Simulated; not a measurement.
# CdPbO3: what a guessed cell relaxes into, part 3 of 3

Aim: relax a trial structure of CdPbO3 and see where it ends.

DFT PBE, scalar-relativistic, plane waves, PAW. Earlier steps stand in the parts before.

**4. Final relaxation**

The end of the coarse run is made exact in the group found at a tolerance of 0.06 Å and reduced to its primitive cell.

File input.yaml:

```yaml
crystal:
  lattice:
    - [3.9534580622, 0.0, 0.0]
    - [0.0, 3.9534580622, 0.0]
    - [0.0, 0.0, 5.3217072671]
  atoms:
    - { symbol: Cd, position: [0.5, 0.5, 0.3288500363] }
    - { symbol: Pb, position: [0.0, 0.0, 0.9259327566] }
    - { symbol: O, position: [0.5, 0.0, 0.1017892571] }
    - { symbol: O, position: [0.0, 0.5, 0.1017892571] }
    - { symbol: O, position: [0.0, 0.0, 0.5416387029] }
basis:
  ecutwfc: 420
kpoints:
  mp_grid: { grid: [10, 10, 8] }
hamiltonian:
  xc: pbe
scf:
  occupations: { method: gaussian, width: 0.1 }
output:
  forces: true
  stress: true
  eigenvalues: true
  write_density: true
  write_potential: true
  elf: true
  volumetric_format: npy
relax:
  adjacent_minimum: "off"
  f_tol: 0.01
  max_steps: 80
  cell: { stress_tol: 0.05 }
```

Command:

```console
$ dft run input.yaml --threads 1 --pin off --max-ram 2560MiB --backend cpu --events-out ev --progress --plain --runs-dir out
```

What it wrote:

```text
Warning: RAYON_NUM_THREADS=1 ignored (pool sized by the plan → 1); use --threads N
[... 10 set-up lines as earlier in the session ...]
Crystal: 5 atoms, lattice volume = 83.177 Å³
Basis set: ecut = 420 eV, 1625 PW (Γ), exchange–correlation on 54×54×72 points (8 copies of the dense FFT grid, shifted against one another)
Bands: 32, of which v1, the nominal top of the filled ones, is band 26 counted from 1 (25 counted from 0)
[... 1 set-up line as earlier in the session ...]
Space group: P4mm (ITA 99), of the structure as read, at distance tolerance 4.4e-5 Å
k-points: 105 of 800 (time reversal used)
[... 10 set-up lines as earlier in the session ...]
SCF iter   1: F=—  HF=-21859.195528 eV  |F-HF|=—  |Δ(HF+E_count)|=         —  Δρ=4.29e-3  dr2=1.50e-2  ethr=1.77e-3  ⟨swp⟩=6.2  Hψ=13921  notcnv=0
preconditioner: auto → Resta (q_TF=auto, 2.523 Å⁻¹)  ε∞=4.5  [insulator: Δε(μ)=0.166 eV  Ē_g=14.346 eV  σ=0.100 eV  W_gap=0.60  n_scr=20 (ndim 8)  ℏωp=27.0 eV  f_vac=0.126  D(μ)=0.38/eV (n_scr^D=0)  ε∞_Penn≈4.5]
SCF iter   2: F=—  HF=-21859.196004 eV  |F-HF|=—  |Δ(HF+E_count)|=   4.76e-4  Δρ=3.45e-3  dr2=7.35e-3  ethr=2.88e-5  ⟨swp⟩=2.1  Hψ=6181  notcnv=0  defer=4
preconditioner: auto → Kerker (q_TF=auto, 2.523 Å⁻¹)  [metal: Δε(μ)=0.048 eV  Ē_g=14.348 eV  σ=0.100 eV  W_gap=0.26  n_scr=20 (ndim 8)  ℏωp=27.0 eV  f_vac=0.127  D(μ)=0.32/eV (n_scr^D=0)]
SCF iter   3: F=—  HF=-21859.195248 eV  |F-HF|=—  |Δ(HF+E_count)|=   7.56e-4  Δρ=1.42e-3  dr2=1.66e-3  ethr=1.41e-5  ⟨swp⟩=2.0  Hψ=3645  notcnv=0  defer=4
SCF iter   4: F=—  HF=-21859.195238 eV  |F-HF|=—  |Δ(HF+E_count)|=   1.00e-5  Δρ=4.27e-4  dr2=2.56e-4  ethr=3.19e-6  ⟨swp⟩=2.2  Hψ=5213  notcnv=0  defer=4
SCF iter   5: F=—  HF=-21859.195309 eV  |F-HF|=—  |Δ(HF+E_count)|=   7.11e-5  Δρ=1.11e-4  dr2=2.34e-5  ethr=4.92e-7  ⟨swp⟩=2.1  Hψ=4234  notcnv=0  defer=4
SCF iter   6: F=—  HF=-21859.195268 eV  |F-HF|=—  |Δ(HF+E_count)|=   4.09e-5  Δρ=4.95e-5  dr2=3.52e-6  ethr=4.51e-8  ⟨swp⟩=2.0  Hψ=4902  notcnv=0  defer=4
SCF iter   7: F=—  HF=-21859.195273 eV  |F-HF|=—  |Δ(HF+E_count)|=   4.15e-6  Δρ=3.56e-5  dr2=1.25e-6  ethr=6.77e-9  ⟨swp⟩=2.1  Hψ=5109  notcnv=0  defer=4
SCF iter   8: F=—  HF=-21859.195273 eV  |F-HF|=—  |Δ(HF+E_count)|=   5.77e-7  Δρ=1.28e-5  dr2=2.86e-7  ethr=2.41e-9  ⟨swp⟩=2.0  Hψ=4560  notcnv=0  defer=4
SCF iter   9: F=-21859.195273 eV  HF=-21859.195273 eV  |F-HF|=5.43e-9  |Δ(HF+E_count)|=   1.62e-7  Δρ=4.47e-6  dr2=4.13e-8  ethr=1.92e-10  ⟨swp⟩=15.2  Hψ=26564  notcnv=0
SCF 1 converged in 9 iterations: F = -21859.195273 eV  dr2 = 4.13e-8
relax step   1: F+E_penalty+E_count = -21859.19527332 eV  Δ(F+E_penalty+E_count) = +0.000e0 eV  max|allowed force component| = 2.462e-2 eV/Å  Δτ_max = 0.0000 Å  P = +0.021 GPa  Ω = 83.177 Å³  (9 SCF iters, dr2 threshold 1.00e-7 eV, accepted)
Crystal: 5 atoms, lattice volume = 83.622 Å³
[... 2 set-up lines as earlier in the session ...]
iter 1 solved again at ethr=3.94e-6 eV; its pass at ethr=3.10e-3 eV (dr2=2.05e-3 eV) is discarded
SCF iter   1: F=—  HF=-21859.194408 eV  |F-HF|=—  |Δ(HF+E_count)|=         —  Δρ=2.40e-3  dr2=2.05e-3  ethr=3.94e-6  ⟨swp⟩=2.0  Hψ=16488  notcnv=0
preconditioner: auto → Kerker (q_TF=auto, 2.521 Å⁻¹)  [metal: Δε(μ)=0.041 eV  Ē_g=14.354 eV  σ=0.100 eV  W_gap=0.22  n_scr=20 (ndim 8)  ℏωp=26.9 eV  f_vac=0.130  D(μ)=0.33/eV (n_scr^D=0)]
SCF iter   2: F=—  HF=-21859.194007 eV  |F-HF|=—  |Δ(HF+E_count)|=   4.02e-4  Δρ=1.24e-3  dr2=6.11e-4  ethr=3.94e-6  ⟨swp⟩=2.0  Hψ=3772  notcnv=0
SCF iter   3: F=—  HF=-21859.193940 eV  |F-HF|=—  |Δ(HF+E_count)|=   6.65e-5  Δρ=6.02e-4  dr2=3.09e-4  ethr=1.18e-6  ⟨swp⟩=2.0  Hψ=4752  notcnv=0
SCF iter   4: F=—  HF=-21859.193911 eV  |F-HF|=—  |Δ(HF+E_count)|=   2.91e-5  Δρ=1.71e-4  dr2=3.40e-5  ethr=5.93e-7  ⟨swp⟩=2.0  Hψ=3865  notcnv=0
SCF iter   5: F=—  HF=-21859.193817 eV  |F-HF|=—  |Δ(HF+E_count)|=   9.38e-5  Δρ=9.95e-5  dr2=1.50e-5  ethr=6.55e-8  ⟨swp⟩=2.0  Hψ=4109  notcnv=0
SCF iter   6: F=—  HF=-21859.193817 eV  |F-HF|=—  |Δ(HF+E_count)|=   3.89e-7  Δρ=3.27e-5  dr2=3.01e-6  ethr=2.88e-8  ⟨swp⟩=2.2  Hψ=3905  notcnv=0
SCF iter   7: F=—  HF=-21859.193818 eV  |F-HF|=—  |Δ(HF+E_count)|=   8.21e-7  Δρ=1.16e-5  dr2=3.00e-7  ethr=5.79e-9  ⟨swp⟩=2.0  Hψ=4638  notcnv=0
SCF iter   8: F=-21859.193818 eV  HF=-21859.193818 eV  |F-HF|=1.16e-8  |Δ(HF+E_count)|=   1.00e-7  Δρ=5.84e-6  dr2=6.43e-8  ethr=2.70e-10  ⟨swp⟩=11.5  Hψ=24983  notcnv=0
SCF 2 converged in 8 iterations: F = -21859.193818 eV  dr2 = 6.43e-8
relax step   2: F+E_penalty+E_count = -21859.19381788 eV  Δ(F+E_penalty+E_count) = +1.455e-3 eV  max|allowed force component| = 6.469e-2 eV/Å  Δτ_max = 0.0147 Å  P = -0.041 GPa  Ω = 83.622 Å³  energy of the carried Pulay correction = -1.264e-3 eV  (8 SCF iters, dr2 threshold 1.40e-7 eV, rejected (line search))
Crystal: 5 atoms, lattice volume = 83.305 Å³
iter 1 solved again at ethr=2.04e-6 eV; its pass at ethr=3.10e-3 eV (dr2=1.06e-3 eV) is discarded
SCF iter   1: F=—  HF=-21859.195524 eV  |F-HF|=—  |Δ(HF+E_count)|=         —  Δρ=1.68e-3  dr2=1.09e-3  ethr=2.04e-6  ⟨swp⟩=2.4  Hψ=15990  notcnv=0
preconditioner: auto → Resta (q_TF=auto, 2.522 Å⁻¹)  ε∞=4.5  [insulator: Δε(μ)=0.178 eV  Ē_g=14.357 eV  σ=0.100 eV  W_gap=0.50  n_scr=20 (ndim 8)  ℏωp=27.0 eV  f_vac=0.125  D(μ)=0.34/eV (n_scr^D=0)  ε∞_Penn≈4.5]
SCF iter   2: F=—  HF=-21859.195271 eV  |F-HF|=—  |Δ(HF+E_count)|=   2.53e-4  Δρ=8.48e-4  dr2=2.86e-4  ethr=2.04e-6  ⟨swp⟩=2.0  Hψ=4724  notcnv=0
SCF iter   3: F=—  HF=-21859.195251 eV  |F-HF|=—  |Δ(HF+E_count)|=   2.06e-5  Δρ=5.37e-4  dr2=2.19e-4  ethr=5.50e-7  ⟨swp⟩=2.1  Hψ=5178  notcnv=0
SCF iter   4: F=—  HF=-21859.195212 eV  |F-HF|=—  |Δ(HF+E_count)|=   3.88e-5  Δρ=1.43e-4  dr2=1.12e-5  ethr=4.22e-7  ⟨swp⟩=2.0  Hψ=3704  notcnv=0
SCF iter   5: F=—  HF=-21859.195159 eV  |F-HF|=—  |Δ(HF+E_count)|=   5.33e-5  Δρ=5.59e-5  dr2=3.64e-6  ethr=2.15e-8  ⟨swp⟩=2.0  Hψ=4299  notcnv=0
SCF iter   6: F=—  HF=-21859.195182 eV  |F-HF|=—  |Δ(HF+E_count)|=   2.38e-5  Δρ=1.56e-5  dr2=3.31e-7  ethr=7.01e-9  ⟨swp⟩=2.0  Hψ=4085  notcnv=0
SCF iter   7: F=—  HF=-21859.195183 eV  |F-HF|=—  |Δ(HF+E_count)|=   3.13e-7  Δρ=3.77e-6  dr2=1.11e-8  ethr=6.37e-10  ⟨swp⟩=2.0  Hψ=5184  notcnv=0
SCF iter   8: F=—  HF=-21859.195183 eV  |F-HF|=—  |Δ(HF+E_count)|=   1.13e-8  Δρ=1.20e-6  dr2=1.66e-9  ethr=2.14e-11  ⟨swp⟩=2.1  Hψ=5531  notcnv=0
SCF iter   9: F=—  HF=-21859.195183 eV  |F-HF|=—  |Δ(HF+E_count)|=   1.93e-9  Δρ=2.99e-7  dr2=1.23e-10  ethr=3.20e-12  ⟨swp⟩=2.0  Hψ=4786  notcnv=0
SCF iter  10: F=-21859.195183 eV  HF=-21859.195183 eV  |F-HF|=1.46e-11  |Δ(HF+E_count)|=  1.86e-10  Δρ=7.62e-8  dr2=8.01e-12  ethr=1.00e-12  ⟨swp⟩=8.0  Hψ=18792  notcnv=0
SCF 3 converged in 10 iterations: F = -21859.195183 eV  dr2 = 8.01e-12
relax step   3: F+E_penalty+E_count = -21859.19518281 eV  Δ(F+E_penalty+E_count) = +9.050e-5 eV  max|allowed force component| = 3.678e-3 eV/Å  Δτ_max = 0.0050 Å  P = +0.006 GPa  Ω = 83.305 Å³  energy of the carried Pulay correction = -3.643e-4 eV  (10 SCF iters, accepted)
Crystal: 5 atoms, lattice volume = 83.326 Å³
iter 1 solved again at ethr=2.13e-8 eV; its pass at ethr=3.10e-3 eV (dr2=1.11e-5 eV) is discarded
SCF iter   1: F=—  HF=-21859.195190 eV  |F-HF|=—  |Δ(HF+E_count)|=         —  Δρ=1.68e-4  dr2=1.06e-5  ethr=2.13e-8  ⟨swp⟩=3.0  Hψ=16635  notcnv=0
preconditioner: auto → Resta (q_TF=auto, 2.522 Å⁻¹)  ε∞=4.5  [insulator: Δε(μ)=0.180 eV  Ē_g=14.355 eV  σ=0.100 eV  W_gap=0.51  n_scr=20 (ndim 8)  ℏωp=27.0 eV  f_vac=0.127  D(μ)=0.34/eV (n_scr^D=0)  ε∞_Penn≈4.5]
SCF iter   2: F=—  HF=-21859.195123 eV  |F-HF|=—  |Δ(HF+E_count)|=   6.76e-5  Δρ=9.15e-5  dr2=3.91e-6  ethr=2.03e-8  ⟨swp⟩=2.4  Hψ=5404  notcnv=0
SCF iter   3: F=—  HF=-21859.195138 eV  |F-HF|=—  |Δ(HF+E_count)|=   1.56e-5  Δρ=6.10e-5  dr2=2.50e-6  ethr=7.52e-9  ⟨swp⟩=2.1  Hψ=4320  notcnv=0
SCF iter   4: F=—  HF=-21859.195138 eV  |F-HF|=—  |Δ(HF+E_count)|=   1.72e-7  Δρ=1.14e-5  dr2=1.02e-7  ethr=4.80e-9  ⟨swp⟩=2.0  Hψ=3770  notcnv=0
SCF iter   5: F=-21859.195138 eV  HF=-21859.195138 eV  |F-HF|=3.56e-9  |Δ(HF+E_count)|=   4.94e-8  Δρ=2.52e-6  dr2=5.60e-9  ethr=1.75e-11  ⟨swp⟩=8.3  Hψ=24185  notcnv=0
SCF 4 converged in 5 iterations: F = -21859.195138 eV  dr2 = 5.60e-9
relax step   4: F+E_penalty+E_count = -21859.19513817 eV  Δ(F+E_penalty+E_count) = +4.465e-5 eV  max|allowed force component| = 2.600e-3 eV/Å  Δτ_max = 0.0010 Å  P = +0.003 GPa  Ω = 83.326 Å³  energy of the carried Pulay correction = -4.229e-4 eV  (5 SCF iters, dr2 threshold 9.12e-9 eV, accepted)
Initial wavefunctions: pseudopotential atomic-orbital guess (no wavefunctions were taken with the density)
iter 1 solved again at ethr=8.64e-8 eV; its pass at ethr=3.10e-3 eV (dr2=4.49e-5 eV) is discarded
SCF iter   1: F=—  HF=-21859.195654 eV  |F-HF|=—  |Δ(HF+E_count)|=         —  Δρ=3.82e-5  dr2=9.87e-8  ethr=8.64e-8  ⟨swp⟩=4.0  Hψ=23710  notcnv=0
SCF iter   2: F=—  HF=-21859.195612 eV  |F-HF|=—  |Δ(HF+E_count)|=   4.19e-5  Δρ=1.94e-5  dr2=3.15e-8  ethr=1.90e-10  ⟨swp⟩=3.1  Hψ=6799  notcnv=0
SCF iter   3: F=—  HF=-21859.195617 eV  |F-HF|=—  |Δ(HF+E_count)|=   4.43e-6  Δρ=8.89e-6  dr2=6.42e-8  ethr=6.06e-11  ⟨swp⟩=2.0  Hψ=5674  notcnv=0
SCF iter   4: F=—  HF=-21859.195617 eV  |F-HF|=—  |Δ(HF+E_count)|=   8.20e-8  Δρ=1.38e-6  dr2=6.82e-10  ethr=6.06e-11  ⟨swp⟩=2.0  Hψ=4023  notcnv=0
SCF iter   5: F=—  HF=-21859.195617 eV  |F-HF|=—  |Δ(HF+E_count)|=   9.70e-9  Δρ=4.82e-7  dr2=1.93e-10  ethr=1.31e-12  ⟨swp⟩=2.0  Hψ=4931  notcnv=0
SCF iter   6: F=-21859.195617 eV  HF=-21859.195617 eV  |F-HF|=3.64e-12  |Δ(HF+E_count)|=   1.09e-9  Δρ=2.36e-7  dr2=4.79e-11  ethr=1.00e-12  ⟨swp⟩=6.9  Hψ=19679  notcnv=0
SCF 5 converged in 6 iterations: F = -21859.195617 eV  dr2 = 4.79e-11
relax step   5: F+E_penalty+E_count = -21859.19561669 eV  Δ(F+E_penalty+E_count) = -4.785e-4 eV  max|allowed force component| = 2.747e-3 eV/Å  Δτ_max = 0.0000 Å  P = +0.012 GPa  Ω = 83.326 Å³  stress off target by 1.40e-2 GPa  SCF on the basis re-selected at this cell (its energy is not comparable with the rows above)  (6 SCF iters)
basis re-selected at this cell: Δ(F+E_penalty+E_count) = -4.785e-4 eV, ΔP = +0.009 GPa vs the last step (what re-selecting the basis moved, of the pressure what is left beyond the Pulay correction that the steps carried, after the strain that the cell walked since its last selection, with what the two solves' SCF thresholds leave and, on support functions, any second-order correction that the steps lacked; it is no measure of the basis error at this ecutwfc). This SCF's stress stands 1.40e-2 GPa from its target on what of the cell is left free (relax.cell.stress_tol is 5.00e-2 GPa) and its largest allowed force component is 2.75e-3 eV/Å (relax.f_tol is 1.00e-2 eV/Å): within both
SCF converged after 6 iterations
Free energy (F): -21859.195617 eV
Harris-Foulkes:  -21859.195617 eV  (|F-HF|=3.64e-12)
Internal energy: -21859.193894 eV  (E = F + TS)
E sigma→0 (E₀):  -21859.194755 eV
Entropy (-TS):   -0.001722 eV (-0.344 meV/atom)
Fermi energy:    7.289479 eV
--- Per-component energies (eV) ---
  E_band       = -556.786738
  E_kinetic    = 1315.529718
  E_local      = -6056.577385  (includes V_loc(G=0)·N_el)
  E_nonlocal   = 534.892459
  E_hartree    = 2639.202893
  E_xc         = -612.240973
  E_vxc        = -628.406693  (∫ρ·V_xc dr)
  E_paw        = -14974.569863  (= ΣΔE_a)
  E_vpaw       = -1000.638018  (= ΣTr[D̂ρ^β])
  E_aug_tail   = 0.007116  (compensation charges beyond the density's cutoff)
  E_ewald      = -4705.437860
  E_smearing   = -0.001722  (= −TS)
  E_closure    = -0.000000  (closes the sum)
  Σ components = -21859.195617   (vs F -21859.195617, Δ=0.00e0)
--- Forces (eV/Å), atoms counted from 1 ---
  atom   1  Cd    -0.00000000     0.00000000     0.00056934
  atom   2  Pb    -0.00000000     0.00000000     0.00274878
  atom   3  O      0.00000000    -0.00000000    -0.00090058
  atom   4  O     -0.00000000     0.00000000    -0.00090058
  atom   5  O     -0.00000000     0.00000000    -0.00151045
  max |Σ_I F_I| component: 6.53e-6 eV/Å
--- Stress (GPa, compression-positive) ---
        0.010614       0.000000      -0.000000
        0.000000       0.010614       0.000000
       -0.000000       0.000000       0.013994
  P = ⅓ Tr σ = 0.0117 GPa (0.117 kbar)
--- Band table (eV; the first three rows and the last of 105) ---
  k-point 0: bands = ["-93.2690", "-54.4264", "-54.3221", "-54.3221", "-10.7407", "-10.3572", "-9.8679", "-8.3070", "-8.3070", "-8.1528", "-6.9386", "-6.7088", "0.2772", "0.3829", "0.3829", "0.7839", "0.8993", "1.6270", "3.6637", "3.6637", "6.0222", "6.3905", "6.3905", "6.4698", "6.5568", "6.8231", "6.8231", "9.6295", "14.2351", "15.3460", "15.6416", "15.6416"]
  k-point 1: bands = ["-93.2690", "-54.4264", "-54.3221", "-54.3221", "-10.7398", "-10.3570", "-9.8492", "-8.3073", "-8.3073", "-8.1528", "-6.9798", "-6.7091", "0.3180", "0.3788", "0.3788", "0.7832", "0.8992", "1.6281", "3.6941", "3.6941", "5.6053", "6.3716", "6.3716", "6.5553", "6.8025", "6.8025", "6.9814", "9.6626", "13.8655", "15.5627", "15.6503", "15.6503"]
  k-point 2: bands = ["-93.2690", "-54.4264", "-54.3221", "-54.3221", "-10.7378", "-10.3564", "-9.8024", "-8.3080", "-8.3080", "-8.1527", "-7.0803", "-6.7100", "0.3691", "0.3691", "0.4178", "0.7816", "0.8991", "1.6285", "3.7706", "3.7706", "5.1560", "6.3151", "6.3151", "6.5524", "6.7611", "6.7611", "7.6944", "9.7298", "13.2554", "15.6699", "15.6699", "15.6717"]
  k-point 104: bands = ["-93.2690", "-54.4263", "-54.3227", "-54.3227", "-10.2179", "-10.2179", "-9.7382", "-8.3030", "-8.2486", "-7.4977", "-7.4977", "-7.1629", "-1.3874", "0.7458", "0.7484", "0.8417", "0.8417", "1.1046", "2.9503", "4.2359", "4.2359", "5.2545", "6.5948", "6.7119", "6.7119", "7.2580", "10.0371", "10.1451", "13.3274", "13.3274", "15.9169", "16.1778"]
--- Relaxed structure (4 steps of the walk, 3 accepted, 1 SCFs on fresh bases) ---
  F+E_penalty+E_count = -21859.19561669 eV   max|allowed force component| = 2.747e-3 eV/Å   (the final SCF, on the basis selected at the relaxed cell)
  cell:  # Å, volume = 83.3259 Å³
    - [3.9494540431907654, 0.0, -3.907184225384709e-32]
    - [0.0, 3.9494540431907654, 0.0]
    - [-5.259418554337103e-32, 0.0, 5.342025437142046]
  atoms:
    - { symbol: Cd, position: [0.5, 0.5, 0.32816265416566526] }
    - { symbol: Pb, position: [-5.611976302840712e-33, 0.0, 0.925740348193846] }
    - { symbol: O, position: [0.5, 0.0, 0.10167321068503828] }
    - { symbol: O, position: [1.4029940757101782e-33, 0.5, 0.10167321068503828] }
    - { symbol: O, position: [3.5464572469340614e-33, 0.0, 0.5427505862704123] }
```

It took 5 min on 1 thread of Arm Neoverse N1, shared host; peak memory 0.49 GiB.

Relaxation path:

| step | E - E(step 1) (eV/cell) | largest force component (eV/Å) | pressure (GPa) | volume (Å³) |
| --- | --- | --- | --- | --- |
| 1 | 0.0000 | 0.0246 | 0.02 | 83.18 |
| 2 | 0.0015 | 0.0647 | -0.04 | 83.62 |
| 3 | 0.0001 | 0.0037 | 0.01 | 83.31 |
| 4 | 0.0001 | 0.0026 | 0.00 | 83.33 |
| 5 | -0.0003 | 0.0027 | 0.01 | 83.33 |

Step 1 is the start. Step 5 repeats the geometry before it on a plane-wave basis chosen anew for that cell, so its energy need not be comparable with the rows above. Step 2 was tried and not accepted.

|  | before | after | change |
| --- | --- | --- | --- |
| a (Å) | 3.953 | 3.949 | -0.1 % |
| b (Å) | 3.953 | 3.949 | -0.1 % |
| c (Å) | 5.322 | 5.342 | +0.4 % |
| volume (Å³/atom) | 16.64 | 16.67 | +0.2 % |
| shortest distance (Å) | 2.045 | 2.046 | 0.0 % |
| space group (0.01 Å) | P4mm | P4mm | same |

Forces and stress were held to the start's 8 operations: a distortion of lower symmetry was not tested.

Density in a lattice plane of the grid's cell (edges 3.95 and 5.34 Å, at 0.000 of the third edge), which holds Pb and O.

Values in e/Å³, 12 rows by 8 columns:
```
10.35  4.66  0.67  0.30  0.35  0.30  0.67  4.66
 4.74  2.34  0.40  0.10  0.07  0.10  0.40  2.34
 1.02  0.62  0.18  0.05  0.03  0.05  0.18  0.62
 1.46  0.75  0.17  0.04  0.02  0.04  0.17  0.75
 5.85  2.57  0.28  0.05  0.02  0.05  0.28  2.57
 6.11  2.55  0.26  0.05  0.03  0.05  0.26  2.55
 1.27  0.59  0.13  0.05  0.04  0.05  0.13  0.59
 0.13  0.10  0.06  0.08  0.12  0.08  0.06  0.10
 0.05  0.05  0.10  0.40  0.82  0.40  0.10  0.05
 0.19  0.15  0.27  1.90  5.13  1.90  0.27  0.15
 1.31  0.72  0.48  2.95  7.27  2.95  0.48  0.72
 6.15  2.94  0.62  1.13  2.46  1.13  0.62  2.94
```
Columns run along the first of these edges and rows up along the second, over one cell in 8 and 12 even steps from the bottom left corner. Atoms in the plane (fractional): Pb at (1.00, 0.93), O at (0.50, 0.10), O at (0.00, 0.54).

ELF in the same plane.

Values, 12 rows by 8 columns:
```
0.00 0.11 0.30 0.34 0.58 0.34 0.30 0.11
0.10 0.27 0.31 0.13 0.14 0.13 0.31 0.27
0.27 0.27 0.21 0.07 0.02 0.07 0.21 0.27
0.69 0.62 0.34 0.08 0.02 0.08 0.34 0.62
0.40 0.80 0.63 0.15 0.02 0.15 0.63 0.80
0.53 0.84 0.65 0.11 0.02 0.11 0.65 0.84
0.76 0.72 0.27 0.04 0.04 0.04 0.27 0.72
0.28 0.15 0.03 0.10 0.25 0.10 0.03 0.15
0.03 0.03 0.12 0.60 0.78 0.60 0.12 0.03
0.20 0.14 0.34 0.78 0.68 0.78 0.34 0.14
0.36 0.30 0.31 0.76 0.33 0.76 0.31 0.30
0.03 0.21 0.22 0.73 0.80 0.73 0.22 0.21
```
Columns run along the first of these edges and rows up along the second, over one cell in 8 and 12 even steps from the bottom left corner. Atoms in the plane (fractional): Pb at (1.00, 0.93), O at (0.50, 0.10), O at (0.00, 0.54).

Both are smooth fields of the valence electrons: close to the nuclei they are not physical.

The highest ELF values outside the cores: 0.86 beside O, off the lines to its neighbours, 0.6 Å from O; 0.85 in the shell around O, 0.6 Å from O.

**5. A run with other settings**

File input.yaml:

```yaml
crystal:
  lattice:
    - [2.76461783, 0.0, 0.0]
    - [0.0, 2.76461783, 0.0]
    - [0.0, 0.0, 3.73941781]
  atoms:
    - { symbol: Cd, position: [0.5, 0.5, 0.3281626542] }
    - { symbol: Pb, position: [0.0, 0.0, 0.9257403482] }
    - { symbol: O, position: [0.5, 0.0, 0.1016732107] }
    - { symbol: O, position: [0.0, 0.5, 0.1016732107] }
    - { symbol: O, position: [0.0, 0.0, 0.5427505863] }
basis:
  ecutwfc: 420
kpoints:
  mp_grid: { grid: [10, 10, 8] }
hamiltonian:
  xc: pbe
scf:
  occupations: { method: gaussian, width: 0.1 }
  max_iter: 60
output:
  forces: true
  eigenvalues: true
  stress: true
```

Command:

```console
$ dft run input.yaml --threads 1 --pin off --max-ram 2560MiB --backend cpu --events-out ev --progress --plain --runs-dir out
```

What it wrote, shortened:

```text
Warning: RAYON_NUM_THREADS=1 ignored (pool sized by the plan → 1); use --threads N
[...]
[... 5 set-up lines as earlier in the session ...]
[...]
Crystal: 5 atoms, lattice volume = 28.581 Å³
[...]
  atom   2  Pb     0.00000000     0.00000000   -19.51833246
  atom   3  O      0.00000000     0.00000000    10.10023595
  atom   4  O      0.00000000     0.00000000    10.10023595
  atom   5  O      0.00000000     0.00000000   -50.92113853
[...]
--- Stress (GPa, compression-positive) ---
     1148.294839       0.000000      -0.000000
        0.000000    1148.294839       0.000000
       -0.000000       0.000000    1198.113370
  P = ⅓ Tr σ = 1164.9010 GPa (11649.010 kbar)
--- Band table (eV; the first three rows and the last of 105) ---
[...]
```

Run time: 33 s. Hardware: 1 thread of Arm Neoverse N1, shared host; peak memory 0.37 GiB.

**6. Checking the result**

The program finished normally. It gives a pressure of 1165 GPa and a largest force of 50.9 eV/Å, far from the sound run.

All distances are much too short, so cores begin to overlap. The shortest distance in the input is 1.43 Å, between atoms 2 (Pb) and 5 (O).

Fix: restore the intended size.

| run | ending | energy change | pressure (GPa) | gap (eV) | force (eV/Å) | cycles | time |
| --- | --- | --- | --- | --- | --- | --- | --- |
| step 4 | converged | 0 | 0.0 | 0.00 | 0.00 | - | 5 min |
| altered | converged | +15.53 eV/atom | 1164.9 | 0.00 | 50.92 | 9 | 33 s |

Changing the structure moves the energy by +15.53 eV/atom, and the pressure goes from 0.0 to 1164.9 GPa and the largest force goes from 0.00 to 50.92 eV/Å.

**7. Results**

This closing draws on all 3 parts. Changes of volume or cell count from the first structure of part 1.

| quantity | value |
| --- | --- |
| symmetry at the end (tolerance 0.05 Å) | space group P4mm (No. 99) |
| conventional cell | a = 3.949 Å, b = 3.949 Å, c = 5.342 Å, α = 90.00°, β = 90.00°, γ = 90.00° |
| volume | 16.67 Å³/atom |
| energy over the elements (uncorrected; H, N, O, F and Cl as molecules) | -0.68 eV/atom |
| gap on the mesh | none (metal) |

In words: The space group P4mm (No. 99) is kept, and the volume per atom grows by 20.6 % from the first guess. It lies below the elements, which doesn't yet make it stable: competing phases were not computed in this session. No finished test with a distortion of lower symmetry is shown, so the end may be a saddle point. The runs treat Pb without spin-orbit coupling.
